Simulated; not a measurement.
TiNbC2: density of states with PBEsol

The system is TiNbC2.

```
Nb Ti C
1.0
     1.56522    0.90368    5.09669
    -1.56522    0.90368    5.09669
     0.00000   -1.80736    5.09669
Nb Ti C
1 1 2
Direct
  0.00000 0.00000 0.00000
  0.50000 0.50000 0.50000
  0.24757 0.24757 0.24757
  0.75243 0.75243 0.75243
```

The cell comes from a database or a generator and needn't be the stable form of this composition.

* Program: an electronic-structure code
* Task: density of states
* Functional: PBEsol
* Potentials or basis: all-electron PAW datasets made for the crystal
* Cutoff: 340 eV (chosen from the basis error)
* k mesh: 10 × 10 × 10
* Occupations: fermi-dirac, width 0.05 eV
* Spin: no spin polarisation

```json
{"Pressure": "-9.1 GPa", "Largest force": "0.208 eV/Å", "Band gap on the k mesh": "none (metal or under the smearing width)"}
```

Forces in eV/Å, atoms in the order of the input:
```
Nb   0.000  0.000  0.000
Ti   0.000  0.000  0.000
C    0.000  0.000  0.208
C    0.000  0.000 -0.208
```

Stress tensor (GPa, compression positive):
```
-9.20  0.00  0.00
 0.00 -9.20  0.00
 0.00  0.00 -8.84
```

Levels at points of the mesh, in eV from the Fermi level:
| k point | band 15 | band 16 | band 17 | band 18 | band 19 | band 20 |
| --- | --- | --- | --- | --- | --- | --- |
| (0.00, 0.00, 0.00) | -0.50 | -0.43 | 0.55 | 0.55 | 0.57 | 0.90 |
| (0.00, 0.00, -0.50) | -3.22 | -2.54 | 0.25 | 0.62 | 2.40 | 2.95 |
| (0.00, -0.50, -0.50) | -3.05 | -0.86 | -0.83 | 2.11 | 2.29 | 2.31 |
| (-0.50, -0.50, -0.50) | -2.51 | -2.51 | 0.61 | 0.61 | 1.03 | 1.03 |

States per cell in windows of 1 eV (zero at the Fermi level; states under -8 eV left out):
```
from (eV)  total
     -8.0   0.00
     -7.0   0.39
     -6.0   1.68
     -5.0   2.79
     -4.0   4.55
     -3.0   1.90
     -2.0   0.72
     -1.0   1.06
      0.0   1.49
      1.0   2.68
      2.0   4.33
      3.0   3.61
      4.0   1.73
      5.0   1.56
      6.0   1.65
      7.0   1.79
```

It took 18 s on 2 threads of Arm Neoverse V2, with other jobs on the host, peak memory 0.95 GiB.

Caveat: the program warned that the printed levels may be off, so bands, gaps and densities of states are rough; the density of states is complete only up to the lowest level of the last band computed.
